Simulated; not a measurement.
# NdSbO4: what a guessed cell relaxes into, part 2 of 3

The task: take a trial cell of NdSbO4 to zero force and stress.

DFT PBE, scalar-relativistic, plane waves, PAW; 4f electrons in the core of a trivalent norm-conserving potential.

## 3. A loose first relaxation

input.yaml reads:

```yaml
crystal:
  lattice:
    - [3.78780126, 0.0, 0.0]
    - [0.0, 3.78780126, 0.0]
    - [0.0, 0.0, 6.30038321]
  atoms:
    - { symbol: Nd, position: [0.0, 0.0, 0.0] }
    - { symbol: Sb, position: [0.5, 0.5, 0.5] }
    - { symbol: O, position: [0.5, 0.0, 0.69755012] }
    - { symbol: O, position: [0.0, 0.5, 0.30244988] }
    - { symbol: O, position: [0.5, 0.0, 0.30244988] }
    - { symbol: O, position: [0.0, 0.5, 0.69755012] }
basis:
  ecutwfc: 660
kpoints:
  mp_grid: { grid: [4, 4, 4] }
hamiltonian:
  xc: pbe
  pseudopotentials:
    kind: paw
    paw: { Nd: "pseudopotentials/pbe/nc/lanthanide_3plus/Nd.nc.paw" }
scf:
  occupations: { method: gaussian, width: 0.1 }
  lower_state_search: "off"
output:
  forces: true
  stress: true
  eigenvalues: true
relax:
  adjacent_minimum: "off"
  f_tol: 0.04
  max_steps: 70
  cell: { stress_tol: 0.4 }
```

Launch:

```sh
dft run input.yaml --threads 1 --pin off --max-ram 2560MiB --backend cpu --events-out ev --progress --plain --runs-dir out
```

The log of the run:

```text
Warning: RAYON_NUM_THREADS=1 ignored (pool sized by the plan → 1); use --threads N
Nd: read from a norm-conserving record beside PAW files; such a site has no one-centre terms, and under a hybrid no exact exchange with its core (scaled_semilocal), whatever hamiltonian.pseudopotentials.frozen_core_exchange says
Engine: dft, x86_64-unknown-linux-gnu
Pseudopotentials: kind: paw
Pseudopotential: Nd, nc, valence charge 11, recommended cutoff 653.07327 eV (normal), <dir>
Pseudopotential: Sb, paw, valence charge 15, recommended cutoff 420 eV (normal), Sb.paw
Pseudopotential: O, paw, valence charge 6, recommended cutoff 420 eV (normal), O.paw
Functional definition: PBE
  parameter kappa = 0.804
  parameter beta = 0.06672455060314922
  exchange = pbe_x(kappa = kappa, mu = beta*pi^2/3)
  correlation = pbe_c(beta = beta)
Crystal: 6 atoms, lattice volume = 90.394 Å³
Basis set: ecut = 660 eV, 3459 PW (Γ), exchange–correlation on 64×64×108 points (8 copies of the dense FFT grid, shifted against one another)
Bands: 31, of which v1, the nominal top of the filled ones, is band 25 counted from 1 (24 counted from 0)
Symmetry: 16 space group operations
Space group: P4/mmm (ITA 123), of the structure as read, at distance tolerance 4.5e-5 Å
k-points: 18 of 64
Non-local potential: Nd, projectors of the file, l = 0: 2, l = 1: 2, l = 2: 2, l = 3: 1
Non-local potential: Sb, projectors of the file, l = 0: 2, l = 1: 2, l = 2: 2, l = 3: 2
Non-local potential: O, projectors of the file, l = 0: 2, l = 1: 2, l = 2: 1
PAW form: soft (Blöchl's): semilocal exchange-correlation on the pseudo side does not see the compensation charge
PAW one-centre angular grid: Sb, 590 points (default); XC on 64 Gauss nodes
PAW one-centre angular grid: O, 110 points (default); XC on 64 Gauss nodes
Initial density: superposition of atomic densities (chi_scale 0.1, normalization cell, long waves kept (reshape's long-wave potential 0.21 eV rms))
Initial wavefunctions: pseudopotential atomic-orbital guess
Functional: x = pbe(κ = 0.804, μ = 0.2195149727645171), c = pbe(β = 0.06672455060314922)
SCF iter   1: F=—  HF=-9796.445359 eV  |F-HF|=—  |Δ(HF+E_count)|=         —  Δρ=6.69e-2  dr2=1.20e1  ethr=3.10e-3  ⟨swp⟩=5.1  Hψ=2284  notcnv=0
preconditioner: auto → Kerker (q_TF=auto, 2.472 Å⁻¹)  [metal: Δε(μ)=0.030 eV  Ē_g=11.360 eV  σ=0.100 eV  W_gap=0.17  n_scr=20 (ndim 8)  ℏωp=24.1 eV  f_vac=0.000  D(μ)=4.14/eV (n_scr^D=36)]
SCF iter   2: F=—  HF=-9795.053496 eV  |F-HF|=—  |Δ(HF+E_count)|=    1.39e0  Δρ=3.88e-2  dr2=4.39e0  ethr=3.10e-3  ⟨swp⟩=2.4  Hψ=823  notcnv=0  defer=23
preconditioner: auto → Resta (q_TF=auto, 2.472 Å⁻¹)  ε∞=5.2  [insulator: Δε(μ)=0.148 eV  Ē_g=11.722 eV  σ=0.100 eV  W_gap=0.69  n_scr=20 (ndim 8)  ℏωp=24.1 eV  f_vac=0.000  D(μ)=1.04/eV (n_scr^D=2)  ε∞_Penn≈5.2]
SCF iter   3: F=—  HF=-9794.059114 eV  |F-HF|=—  |Δ(HF+E_count)|=   9.94e-1  Δρ=1.51e-2  dr2=4.91e-1  ethr=3.10e-3  ⟨swp⟩=3.3  Hψ=1043  notcnv=0  defer=22
SCF iter   4: F=—  HF=-9793.980277 eV  |F-HF|=—  |Δ(HF+E_count)|=   7.88e-2  Δρ=4.90e-3  dr2=3.63e-2  ethr=9.83e-4  ⟨swp⟩=2.2  Hψ=789  notcnv=0  defer=26
SCF iter   5: F=—  HF=-9793.987354 eV  |F-HF|=—  |Δ(HF+E_count)|=   7.08e-3  Δρ=1.31e-3  dr2=2.67e-3  ethr=7.27e-5  ⟨swp⟩=2.0  Hψ=891  notcnv=0  defer=26
SCF iter   6: F=—  HF=-9793.988232 eV  |F-HF|=—  |Δ(HF+E_count)|=   8.78e-4  Δρ=4.00e-4  dr2=2.73e-4  ethr=5.33e-6  ⟨swp⟩=2.0  Hψ=783  notcnv=0  defer=26
SCF iter   7: F=—  HF=-9793.988403 eV  |F-HF|=—  |Δ(HF+E_count)|=   1.71e-4  Δρ=1.74e-4  dr2=5.44e-5  ethr=5.45e-7  ⟨swp⟩=2.1  Hψ=847  notcnv=0  defer=26
SCF iter   8: F=—  HF=-9793.988616 eV  |F-HF|=—  |Δ(HF+E_count)|=   2.12e-4  Δρ=4.81e-5  dr2=4.70e-6  ethr=1.09e-7  ⟨swp⟩=2.6  Hψ=998  notcnv=0  defer=26
SCF iter   9: F=—  HF=-9793.988616 eV  |F-HF|=—  |Δ(HF+E_count)|=   1.09e-7  Δρ=1.34e-5  dr2=4.92e-7  ethr=9.40e-9  ⟨swp⟩=2.1  Hψ=935  notcnv=0  defer=26
SCF iter  10: F=-9793.988616 eV  HF=-9793.988616 eV  |F-HF|=1.73e-8  |Δ(HF+E_count)|=   1.23e-7  Δρ=3.58e-6  dr2=2.55e-8  ethr=2.00e-10  ⟨swp⟩=11.3  Hψ=2799  notcnv=0
SCF 1 converged in 10 iterations: F = -9793.988616 eV  dr2 = 2.55e-8
relax step   1: F+E_penalty+E_count = -9793.98861600 eV  Δ(F+E_penalty+E_count) = +0.000e0 eV  max|allowed force component| = 1.516e0 eV/Å  Δτ_max = 0.0000 Å  P = -17.152 GPa  Ω = 90.394 Å³  (10 SCF iters, dr2 threshold 1.00e-7 eV, accepted)
Crystal: 6 atoms, lattice volume = 83.831 Å³
Basis set: ecut = 660 eV, 3233 PW (Γ), exchange–correlation on 64×64×108 points (8 copies of the dense FFT grid, shifted against one another)
Initial density: handed on by an earlier stage of this run
Initial wavefunctions: those handed on with the density
iter 1 solved again at ethr=3.22e-4 eV; its pass at ethr=3.10e-3 eV (dr2=1.61e-1 eV) is discarded
SCF iter   1: F=—  HF=-9795.273162 eV  |F-HF|=—  |Δ(HF+E_count)|=         —  Δρ=1.12e-2  dr2=1.64e-1  ethr=3.22e-4  ⟨swp⟩=1.2  Hψ=3370  notcnv=0
preconditioner: auto → LDOS  [metal: Δε(μ)=0.077 eV  Ē_g=12.841 eV  σ=0.100 eV  W_gap=0.39  n_scr=20 (ndim 8)  ℏωp=25.0 eV  f_vac=0.042  D(μ)=0.70/eV (n_scr^D=2)  β→1.0]
SCF iter   2: F=—  HF=-9795.299657 eV  |F-HF|=—  |Δ(HF+E_count)|=   2.65e-2  Δρ=8.27e-3  dr2=2.22e-1  ethr=3.22e-4  ⟨swp⟩=3.4  Hψ=1358  notcnv=0  defer=2
SCF iter   3: F=—  HF=-9795.232018 eV  |F-HF|=—  |Δ(HF+E_count)|=   6.76e-2  Δρ=1.33e-3  dr2=6.06e-4  ethr=3.22e-4  ⟨swp⟩=2.2  Hψ=942  notcnv=0  defer=16
SCF iter   4: F=—  HF=-9795.232264 eV  |F-HF|=—  |Δ(HF+E_count)|=   2.45e-4  Δρ=4.91e-4  dr2=1.86e-4  ethr=1.21e-6  ⟨swp⟩=2.0  Hψ=1030  notcnv=0  defer=16
SCF iter   5: F=—  HF=-9795.232435 eV  |F-HF|=—  |Δ(HF+E_count)|=   1.71e-4  Δρ=2.22e-4  dr2=3.24e-5  ethr=3.72e-7  ⟨swp⟩=2.1  Hψ=816  notcnv=0  defer=16
SCF iter   6: F=—  HF=-9795.232430 eV  |F-HF|=—  |Δ(HF+E_count)|=   5.35e-6  Δρ=3.74e-5  dr2=8.03e-7  ethr=6.48e-8  ⟨swp⟩=2.1  Hψ=779  notcnv=0  defer=16
SCF iter   7: F=-9795.232430 eV  HF=-9795.232430 eV  |F-HF|=4.79e-9  |Δ(HF+E_count)|=   6.53e-7  Δρ=6.89e-6  dr2=2.90e-8  ethr=1.20e-9  ⟨swp⟩=9.7  Hψ=2658  notcnv=0
SCF 2 converged in 7 iterations: F = -9795.232430 eV  dr2 = 2.90e-8
relax step   2: F+E_penalty+E_count = -9795.23243041 eV  Δ(F+E_penalty+E_count) = -1.244e0 eV  max|allowed force component| = 7.035e-1 eV/Å  Δτ_max = 0.0819 Å  P = -11.115 GPa  Ω = 83.831 Å³  energy of the carried Pulay correction = +2.810e-4 eV  (7 SCF iters, dr2 threshold 6.00e-7 eV, accepted)
Crystal: 6 atoms, lattice volume = 78.578 Å³
Basis set: ecut = 660 eV, 2991 PW (Γ), exchange–correlation on 64×64×108 points (8 copies of the dense FFT grid, shifted against one another)
iter 1 solved again at ethr=3.04e-4 eV; its pass at ethr=3.10e-3 eV (dr2=1.52e-1 eV) is discarded
SCF iter   1: F=—  HF=-9795.779511 eV  |F-HF|=—  |Δ(HF+E_count)|=         —  Δρ=1.07e-2  dr2=1.53e-1  ethr=3.04e-4  ⟨swp⟩=1.5  Hψ=3267  notcnv=0
preconditioner: auto → Resta (q_TF=auto, 2.530 Å⁻¹)  ε∞=3.7  [insulator: Δε(μ)=0.122 eV  Ē_g=17.766 eV  σ=0.100 eV  W_gap=0.61  n_scr=20 (ndim 8)  ℏωp=29.0 eV  f_vac=0.041  D(μ)=0.52/eV (n_scr^D=0)  ε∞_Penn≈3.7]
SCF iter   2: F=—  HF=-9795.741927 eV  |F-HF|=—  |Δ(HF+E_count)|=   3.76e-2  Δρ=4.30e-3  dr2=2.58e-2  ethr=3.04e-4  ⟨swp⟩=2.1  Hψ=861  notcnv=0
preconditioner: auto → LDOS  [insulator: Δε(μ)=0.113 eV  Ē_g=17.798 eV  σ=0.100 eV  W_gap=0.52  n_scr=20 (ndim 8)  ℏωp=29.0 eV  f_vac=0.043  D(μ)=0.77/eV (n_scr^D=2)  ε∞_Penn≈3.7  β→1.0]
SCF iter   3: F=—  HF=-9795.739682 eV  |F-HF|=—  |Δ(HF+E_count)|=   2.25e-3  Δρ=3.97e-3  dr2=1.39e-2  ethr=5.16e-5  ⟨swp⟩=2.3  Hψ=1128  notcnv=0
SCF iter   4: F=—  HF=-9795.736049 eV  |F-HF|=—  |Δ(HF+E_count)|=   3.63e-3  Δρ=5.19e-4  dr2=2.91e-4  ethr=2.78e-5  ⟨swp⟩=2.0  Hψ=779  notcnv=0  defer=1
SCF iter   5: F=—  HF=-9795.736232 eV  |F-HF|=—  |Δ(HF+E_count)|=   1.83e-4  Δρ=1.08e-4  dr2=9.23e-6  ethr=5.82e-7  ⟨swp⟩=2.0  Hψ=952  notcnv=0  defer=1
SCF iter   6: F=-9795.736239 eV  HF=-9795.736239 eV  |F-HF|=2.30e-7  |Δ(HF+E_count)|=   6.47e-6  Δρ=1.64e-5  dr2=1.27e-7  ethr=1.20e-9  ⟨swp⟩=6.1  Hψ=3015  notcnv=0
SCF 3 converged in 6 iterations: F = -9795.736239 eV  dr2 = 1.27e-7
relax step   3: F+E_penalty+E_count = -9795.73623917 eV  Δ(F+E_penalty+E_count) = -5.038e-1 eV  max|allowed force component| = 4.576e-1 eV/Å  Δτ_max = 0.0341 Å  P = -2.581 GPa  Ω = 78.578 Å³  energy of the carried Pulay correction = +5.217e-4 eV  (6 SCF iters, dr2 threshold 6.00e-7 eV, accepted)
Crystal: 6 atoms, lattice volume = 78.463 Å³
Basis set: ecut = 660 eV, 2999 PW (Γ), exchange–correlation on 64×64×108 points (8 copies of the dense FFT grid, shifted against one another)
iter 1 solved again at ethr=2.99e-5 eV; its pass at ethr=3.10e-3 eV (dr2=1.50e-2 eV) is discarded
SCF iter   1: F=—  HF=-9795.782717 eV  |F-HF|=—  |Δ(HF+E_count)|=         —  Δρ=5.60e-3  dr2=1.51e-2  ethr=2.99e-5  ⟨swp⟩=1.5  Hψ=3335  notcnv=0
preconditioner: auto → LDOS  [insulator: Δε(μ)=0.138 eV  Ē_g=17.807 eV  σ=0.100 eV  W_gap=0.66  n_scr=20 (ndim 8)  ℏωp=29.0 eV  f_vac=0.050  D(μ)=0.95/eV (n_scr^D=2)  ε∞_Penn≈3.7  β→1.0]
SCF iter   2: F=—  HF=-9795.785195 eV  |F-HF|=—  |Δ(HF+E_count)|=   2.48e-3  Δρ=3.54e-3  dr2=1.40e-2  ethr=2.99e-5  ⟨swp⟩=2.7  Hψ=1142  notcnv=0
SCF iter   3: F=—  HF=-9795.781045 eV  |F-HF|=—  |Δ(HF+E_count)|=   4.15e-3  Δρ=7.13e-4  dr2=2.56e-4  ethr=2.79e-5  ⟨swp⟩=2.0  Hψ=808  notcnv=0
SCF iter   4: F=—  HF=-9795.781230 eV  |F-HF|=—  |Δ(HF+E_count)|=   1.85e-4  Δρ=9.52e-5  dr2=4.90e-6  ethr=5.13e-7  ⟨swp⟩=2.0  Hψ=1013  notcnv=0
SCF iter   5: F=-9795.781231 eV  HF=-9795.781231 eV  |F-HF|=3.30e-7  |Δ(HF+E_count)|=   7.78e-7  Δρ=2.72e-5  dr2=5.54e-7  ethr=1.20e-9  ⟨swp⟩=8.1  Hψ=2805  notcnv=0
SCF 4 converged in 5 iterations: F = -9795.781231 eV  dr2 = 5.54e-7
relax step   4: F+E_penalty+E_count = -9795.78123082 eV  Δ(F+E_penalty+E_count) = -4.499e-2 eV  max|allowed force component| = 2.129e-1 eV/Å  Δτ_max = 0.0511 Å  P = -1.561 GPa  Ω = 78.463 Å³  energy of the carried Pulay correction = +5.271e-4 eV  (5 SCF iters, dr2 threshold 6.00e-7 eV, accepted)
Crystal: 6 atoms, lattice volume = 77.300 Å³
Basis set: ecut = 660 eV, 2935 PW (Γ), exchange–correlation on 64×64×108 points (8 copies of the dense FFT grid, shifted against one another)
iter 1 solved again at ethr=1.72e-5 eV; its pass at ethr=3.10e-3 eV (dr2=8.61e-3 eV) is discarded
SCF iter   1: F=—  HF=-9795.797311 eV  |F-HF|=—  |Δ(HF+E_count)|=         —  Δρ=3.64e-3  dr2=8.67e-3  ethr=1.72e-5  ⟨swp⟩=1.8  Hψ=3163  notcnv=0
preconditioner: auto → LDOS  [insulator: Δε(μ)=0.105 eV  Ē_g=17.936 eV  σ=0.100 eV  W_gap=0.51  n_scr=20 (ndim 8)  ℏωp=29.3 eV  f_vac=0.046  D(μ)=0.80/eV (n_scr^D=2)  ε∞_Penn≈3.7  β→1.0]
SCF iter   2: F=—  HF=-9795.798566 eV  |F-HF|=—  |Δ(HF+E_count)|=   1.25e-3  Δρ=4.02e-3  dr2=1.10e-2  ethr=1.72e-5  ⟨swp⟩=2.1  Hψ=970  notcnv=0
SCF iter   3: F=—  HF=-9795.795535 eV  |F-HF|=—  |Δ(HF+E_count)|=   3.03e-3  Δρ=2.43e-4  dr2=1.95e-5  ethr=1.72e-5  ⟨swp⟩=2.1  Hψ=805  notcnv=0
SCF iter   4: F=—  HF=-9795.795697 eV  |F-HF|=—  |Δ(HF+E_count)|=   1.62e-4  Δρ=5.26e-5  dr2=1.77e-6  ethr=3.91e-8  ⟨swp⟩=2.1  Hψ=993  notcnv=0
SCF iter   5: F=-9795.795697 eV  HF=-9795.795697 eV  |F-HF|=7.96e-8  |Δ(HF+E_count)|=   2.24e-7  Δρ=1.16e-5  dr2=1.73e-7  ethr=1.20e-9  ⟨swp⟩=7.2  Hψ=2683  notcnv=0
SCF 5 converged in 5 iterations: F = -9795.795697 eV  dr2 = 1.73e-7
relax step   5: F+E_penalty+E_count = -9795.79569693 eV  Δ(F+E_penalty+E_count) = -1.447e-2 eV  max|allowed force component| = 4.971e-2 eV/Å  Δτ_max = 0.0151 Å  P = +0.399 GPa  Ω = 77.300 Å³  energy of the carried Pulay correction = +5.825e-4 eV  (5 SCF iters, dr2 threshold 6.00e-7 eV, accepted)
Crystal: 6 atoms, lattice volume = 77.525 Å³
iter 1 solved again at ethr=6.47e-7 eV; its pass at ethr=3.10e-3 eV (dr2=3.23e-4 eV) is discarded
SCF iter   1: F=—  HF=-9795.796119 eV  |F-HF|=—  |Δ(HF+E_count)|=         —  Δρ=6.22e-4  dr2=3.29e-4  ethr=6.47e-7  ⟨swp⟩=2.0  Hψ=2702  notcnv=0
preconditioner: auto → LDOS  [insulator: Δε(μ)=0.130 eV  Ē_g=17.924 eV  σ=0.100 eV  W_gap=0.59  n_scr=20 (ndim 8)  ℏωp=29.2 eV  f_vac=0.051  D(μ)=0.86/eV (n_scr^D=2)  ε∞_Penn≈3.7  β→1.0]
SCF iter   2: F=—  HF=-9795.796300 eV  |F-HF|=—  |Δ(HF+E_count)|=   1.81e-4  Δρ=5.19e-4  dr2=3.69e-4  ethr=6.47e-7  ⟨swp⟩=2.1  Hψ=905  notcnv=0
SCF iter   3: F=—  HF=-9795.796191 eV  |F-HF|=—  |Δ(HF+E_count)|=   1.09e-4  Δρ=6.49e-5  dr2=5.59e-6  ethr=6.47e-7  ⟨swp⟩=2.0  Hψ=767  notcnv=0
SCF iter   4: F=-9795.796189 eV  HF=-9795.796189 eV  |F-HF|=6.32e-8  |Δ(HF+E_count)|=   1.86e-6  Δρ=9.61e-6  dr2=6.64e-8  ethr=1.20e-9  ⟨swp⟩=4.5  Hψ=2889  notcnv=0
SCF 6 converged in 4 iterations: F = -9795.796189 eV  dr2 = 6.64e-8
relax step   6: F+E_penalty+E_count = -9795.79618931 eV  Δ(F+E_penalty+E_count) = -4.924e-4 eV  max|allowed force component| = 1.354e-2 eV/Å  Δτ_max = 0.0025 Å  P = -0.048 GPa  Ω = 77.525 Å³  energy of the carried Pulay correction = +5.718e-4 eV  (4 SCF iters, dr2 threshold 6.00e-7 eV, accepted)
Basis set: ecut = 660 eV, 2935 PW (Γ), exchange–correlation on 64×64×96 points (8 copies of the dense FFT grid, shifted against one another)
Initial wavefunctions: pseudopotential atomic-orbital guess (no wavefunctions were taken with the density)
iter 1 solved again at ethr=5.54e-8 eV; its pass at ethr=3.10e-3 eV (dr2=2.77e-5 eV) is discarded
SCF iter   1: F=—  HF=-9795.795539 eV  |F-HF|=—  |Δ(HF+E_count)|=         —  Δρ=7.41e-5  dr2=2.88e-7  ethr=5.54e-8  ⟨swp⟩=4.3  Hψ=4295  notcnv=0
preconditioner: auto → LDOS  [insulator: Δε(μ)=0.122 eV  Ē_g=17.923 eV  σ=0.100 eV  W_gap=0.55  n_scr=20 (ndim 8)  ℏωp=29.2 eV  f_vac=0.050  D(μ)=0.85/eV (n_scr^D=2)  ε∞_Penn≈3.7  β→1.0]
SCF iter   2: F=—  HF=-9795.795653 eV  |F-HF|=—  |Δ(HF+E_count)|=   1.14e-4  Δρ=1.05e-5  dr2=8.13e-8  ethr=5.76e-10  ⟨swp⟩=2.0  Hψ=1009  notcnv=0
SCF iter   3: F=—  HF=-9795.795653 eV  |F-HF|=—  |Δ(HF+E_count)|=   1.70e-8  Δρ=7.11e-6  dr2=3.25e-8  ethr=1.63e-10  ⟨swp⟩=2.1  Hψ=992  notcnv=0
SCF iter   4: F=-9795.795653 eV  HF=-9795.795653 eV  |F-HF|=3.08e-9  |Δ(HF+E_count)|=   5.94e-9  Δρ=2.07e-6  dr2=3.31e-9  ethr=7.68e-12  ⟨swp⟩=4.3  Hψ=2441  notcnv=0
SCF 7 converged in 4 iterations: F = -9795.795653 eV  dr2 = 3.31e-9
relax step   7: F+E_penalty+E_count = -9795.79565314 eV  Δ(F+E_penalty+E_count) = +5.362e-4 eV  max|allowed force component| = 1.358e-2 eV/Å  Δτ_max = 0.0000 Å  P = -0.046 GPa  Ω = 77.525 Å³  stress off target by 1.09e-1 GPa  SCF on the basis re-selected at this cell (its energy is not comparable with the rows above)  (4 SCF iters)
basis re-selected at this cell: Δ(F+E_penalty+E_count) = +5.362e-4 eV, ΔP = +0.002 GPa vs the last step (what re-selecting the basis moved, of the pressure what is left beyond the Pulay correction that the steps carried, after the strain that the cell walked since its last selection, with what the two solves' SCF thresholds leave and, on support functions, any second-order correction that the steps lacked; it is no measure of the basis error at this ecutwfc). The dense FFT grid was sized anew with the basis: this SCF ran on 32×32×48 points, the steps before it on 32×32×54, so part of this shift can come from that change (see relax.cell in the input reference). This SCF's stress stands 1.09e-1 GPa from its target on what of the cell is left free (relax.cell.stress_tol is 4.00e-1 GPa) and its largest allowed force component is 1.36e-2 eV/Å (relax.f_tol is 4.00e-2 eV/Å): within both
SCF converged after 4 iterations
Free energy (F): -9795.795653 eV
Harris-Foulkes:  -9795.795653 eV  (|F-HF|=3.08e-9)
Internal energy: -9795.791380 eV  (E = F + TS)
E sigma→0 (E₀):  -9795.793517 eV
Entropy (-TS):   -0.004273 eV (-0.712 meV/atom)
Fermi energy:    10.516167 eV
--- Per-component energies (eV) ---
  E_band       = -145.009472
  E_kinetic    = 1149.183840
  E_local      = -3101.496745  (includes V_loc(G=0)·N_el)
  E_nonlocal   = 613.617993
  E_hartree    = 1247.093329
  E_xc         = -689.011630
  E_vxc        = -654.192629  (∫ρ·V_xc dr)
  E_paw        = -5212.858056  (= ΣΔE_a)
  E_vpaw       = -646.309519  (= ΣTr[D̂ρ^β])
  E_aug_tail   = 0.001654  (compensation charges beyond the density's cutoff)
  E_ewald      = -3802.321764
  E_smearing   = -0.004273  (= −TS)
  E_closure    = 0.000000  (closes the sum)
  Σ components = -9795.795653   (vs F -9795.795653, Δ=0.00e0)
--- Forces (eV/Å), atoms counted from 1 ---
  atom   1  Nd     0.00000000     0.00000000     0.00000000
  atom   2  Sb     0.00000000     0.00000000     0.00000000
  atom   3  O      0.00000000     0.00000000     0.01358238
  atom   4  O      0.00000000     0.00000000    -0.01358238
  atom   5  O     -0.00000000    -0.00000000    -0.01358238
  atom   6  O     -0.00000000    -0.00000000     0.01358238
  max |Σ_I F_I| component: 1.73e-18 eV/Å
--- Stress (GPa, compression-positive) ---
       -0.108731      -0.000000      -0.000000
        0.000000      -0.108731       0.000000
       -0.000000       0.000000       0.079313
  P = ⅓ Tr σ = -0.0460 GPa (-0.460 kbar)
--- Band table (eV; the first three rows and the last of 18) ---
  k-point 0: bands = ["-25.0505", "-18.8338", "-18.8189", "-18.8048", "-18.8048", "-18.7555", "-8.3638", "-8.1537", "-6.1553", "-6.1553", "-5.8596", "-5.2486", "-4.1329", "3.2945", "5.6882", "5.6882", "6.7889", "6.8546", "6.8546", "9.1783", "9.4382", "9.7857", "9.7857", "9.7914", "9.7914", "10.1160", "14.3383", "15.1483", "16.9531", "17.4852", "17.8614"]
  k-point 1: bands = ["-25.0503", "-18.8338", "-18.8189", "-18.8048", "-18.8048", "-18.7555", "-8.8704", "-7.4111", "-6.1531", "-6.1531", "-5.7895", "-5.3345", "-4.4814", "3.6519", "5.4155", "5.4155", "7.1878", "7.2828", "7.2828", "8.2605", "9.3776", "9.3776", "9.4918", "10.1215", "10.1215", "10.1324", "13.6253", "15.6997", "16.9637", "17.4319", "17.4319"]
  k-point 2: bands = ["-25.0500", "-18.8338", "-18.8188", "-18.8048", "-18.8048", "-18.7555", "-9.0827", "-6.8705", "-6.1509", "-6.1509", "-5.6726", "-5.4670", "-4.9149", "4.0621", "5.2259", "5.2259", "7.6537", "7.6800", "7.6800", "8.1759", "8.3028", "9.1011", "9.1011", "10.2729", "10.2729", "10.4917", "13.1316", "16.0519", "16.9743", "17.0779", "17.0779"]
  k-point 17: bands = ["-24.9545", "-18.8336", "-18.8336", "-18.8202", "-18.7687", "-18.7450", "-7.9293", "-7.9293", "-6.8789", "-6.8789", "-6.1993", "-4.1591", "-4.1591", "0.4765", "4.0400", "6.2831", "6.2831", "6.9463", "7.4352", "9.7160", "9.7160", "9.7942", "9.8542", "10.2328", "10.4470", "12.6501", "13.9642", "16.7981", "16.7981", "18.2758", "19.2912"]
--- Relaxed structure (6 steps of the walk, 6 accepted, 1 SCFs on fresh bases) ---
  F+E_penalty+E_count = -9795.79565314 eV   max|allowed force component| = 1.358e-2 eV/Å   (the final SCF, on the basis selected at the relaxed cell)
  cell:  # Å, volume = 77.5249 Å³
    - [3.735214958892901, -1.3753050747893817e-33, 7.721021679207853e-34]
    - [-7.2511467932108665e-34, 3.735214958892901, 2.4382139830061056e-34]
    - [-1.4194464914510838e-33, 4.055567171155884e-34, 5.556612920112749]
  atoms:
    - { symbol: Nd, position: [3.635325240844472e-33, 3.60818323017308e-34, -4.5889364137497906e-20] }
    - { symbol: Sb, position: [0.49999999999999994, 0.49999999999999994, 0.5] }
    - { symbol: O, position: [0.49999999999999994, -3.708815129436623e-34, 0.7212799912634109] }
    - { symbol: O, position: [-6.086923505154395e-34, 0.49999999999999994, 0.27872000873658925] }
    - { symbol: O, position: [0.49999999999999994, -3.5499226569152396e-34, 0.27872000873658925] }
    - { symbol: O, position: [-7.612281102343895e-34, 0.49999999999999994, 0.7212799912634109] }
```

Run time: 56 s. Hardware: 1 thread of Intel Xeon at 2.70GHz, shared host; peak memory 0.44 GiB.

Relaxation path:

```csv
step,energy from step 1 (eV/cell),largest force component (eV/Å),pressure (GPa),volume (Å³)
1,0.0000,1.5163,-17.15,90.39
2,-1.2438,0.7035,-11.11,83.83
3,-1.7476,0.4576,-2.58,78.58
4,-1.7926,0.2129,-1.56,78.46
5,-1.8071,0.0497,0.40,77.30
6,-1.8076,0.0135,-0.05,77.52
7,-1.8070,0.0136,-0.05,77.52
```

Step 1 is the start. Step 7 repeats the geometry before it on a plane-wave basis chosen anew for that cell, so its energy need not be comparable with the rows above.

|  | before | after | change |
| --- | --- | --- | --- |
| a (Å) | 3.788 | 3.735 | -1.4 % |
| b (Å) | 3.788 | 3.735 | -1.4 % |
| c (Å) | 6.300 | 5.557 | -11.8 % |
| volume (Å³/atom) | 15.07 | 12.92 | -14.2 % |
| shortest distance (Å) | 2.266 | 2.236 | -1.3 % |
| space group (0.01 Å) | P4/mmm | P4/mmm | same |

The run keeps the 16 symmetry operations of the start, so it could not have lowered the symmetry.

(Part 2 of 3 ends here.)
